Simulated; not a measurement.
# Lu3Al: a trial structure relaxed

Aim: relax a trial structure of Lu3Al and see where it ends.

Program: an electronic-structure code. Level of theory: DFT PBE, scalar-relativistic, plane waves, PAW. These are calculated values, not measurements.

2 further runs of the same task are left out: 1 that didn't finish, 1 set aside as unsound or not needed.

## (1) The system as given

Symmetry: Fm-3m, No. 225, cubic system. The conventional cell has a = 7.237 Å, b = 7.237 Å, c = 7.237 Å, α = 90.00°, β = 90.00°, γ = 90.00°. Around Lu (site symmetry m-3m) lie 8 Lu at 3.13 Å. Lu (site symmetry -43m) is surrounded by 4 Lu at 3.13 Å and 4 Al at 3.13 Å. Al (site symmetry m-3m) is surrounded by 8 Lu at 3.13 Å.

Structure file:

```xyz
4
Lattice="0.0000 3.6185 3.6185 3.6185 0.0000 3.6185 3.6185 3.6185 0.0000" Properties=species:S:1:pos:R:3 pbc="T T T"
Lu    0.0000    0.0000    0.0000
Lu    5.4278    5.4278    5.4278
Lu    1.8093    1.8093    1.8093
Al    3.6185    3.6185    3.6185
```

A structure generator made this guess: species swapped into a database cell of Rb3Sb (Fm-3m, No. 225), with Lu on the Rb sites and Al on the Sb sites. Lengths come from tabulated atomic sizes and are only a guess.

## (2) Probe: one point on a coarse mesh

Contents of input.yaml:

```yaml
crystal:
  lattice:
    - [0.0, 3.61853858, 3.61853858]
    - [3.61853858, 0.0, 3.61853858]
    - [3.61853858, 3.61853858, 0.0]
  atoms:
    - { symbol: Lu, position: [0.0, 0.0, 0.0] }
    - { symbol: Lu, position: [0.75, 0.75, 0.75] }
    - { symbol: Lu, position: [0.25, 0.25, 0.25] }
    - { symbol: Al, position: [0.5, 0.5, 0.5] }
basis:
  ecutwfc: 420
kpoints:
  mp_grid: { grid: [4, 4, 4] }
hamiltonian:
  xc: pbe
scf:
  occupations: { method: gaussian, width: 0.1 }
  lower_state_search: "off"
output:
  forces: true
  stress: true
  eigenvalues: true
```

On the command line:

```sh
$ dft run input.yaml --threads 1 --pin off --max-ram 2048MiB --backend cpu --events-out ev --progress --plain --runs-dir out
```

Log, cut to the lines that bear on the results:

```text
Warning: RAYON_NUM_THREADS=1 ignored (pool sized by the plan → 1); use --threads N
[...]
Pseudopotentials: kind: paw
Pseudopotential: Lu, paw, valence charge 25, recommended cutoff 420 eV (normal), Lu.paw
Pseudopotential: Al, paw, valence charge 3, recommended cutoff 420 eV (normal), Al.paw
Functional definition: PBE
[...]
Crystal: 4 atoms, lattice volume = 94.761 Å³
Basis set: ecut = 420 eV, 1837 PW (Γ), exchange–correlation on 72×72×72 points (8 copies of the dense FFT grid, shifted against one another)
Bands: 47, of which v1, the nominal top of the filled ones, is band 39 counted from 1 (38 counted from 0)
Symmetry: 48 space group operations
Space group: Fm-3m (ITA 225), of the structure as read, at distance tolerance 4.6e-5 Å
[...]
SCF converged after 10 iterations
Free energy (F): -44734.896807 eV
[...]
E sigma→0 (E₀):  -44734.873060 eV
Entropy (-TS):   -0.047494 eV (-11.874 meV/atom)
Fermi energy:    14.302867 eV
[...]
--- Forces (eV/Å), atoms counted from 1 ---
  atom   1  Lu    -0.00000000     0.00000000    -0.00000000
  atom   2  Lu     0.00000000     0.00000000    -0.00000000
  atom   3  Lu     0.00000000    -0.00000000     0.00000000
  atom   4  Al    -0.00000000    -0.00000000    -0.00000000
[...]
--- Stress (GPa, compression-positive) ---
        3.361103       0.000000       0.000000
       -0.000000       3.361103       0.000000
        0.000000       0.000000       3.361103
  P = ⅓ Tr σ = 3.3611 GPa (33.611 kbar)
--- Band table (eV; the first three rows and the last of 8) ---
[...]
```

Wall time 4 s (1 thread of Arm Neoverse V1, shared host); peak memory 0.34 GiB.

From the probe: pressure 3.4 GPa, largest force 0.00 eV/Å, gap on this mesh none (metal). The relaxation goes to the converged mesh at once.

(Part 1 of 3 ends here.)
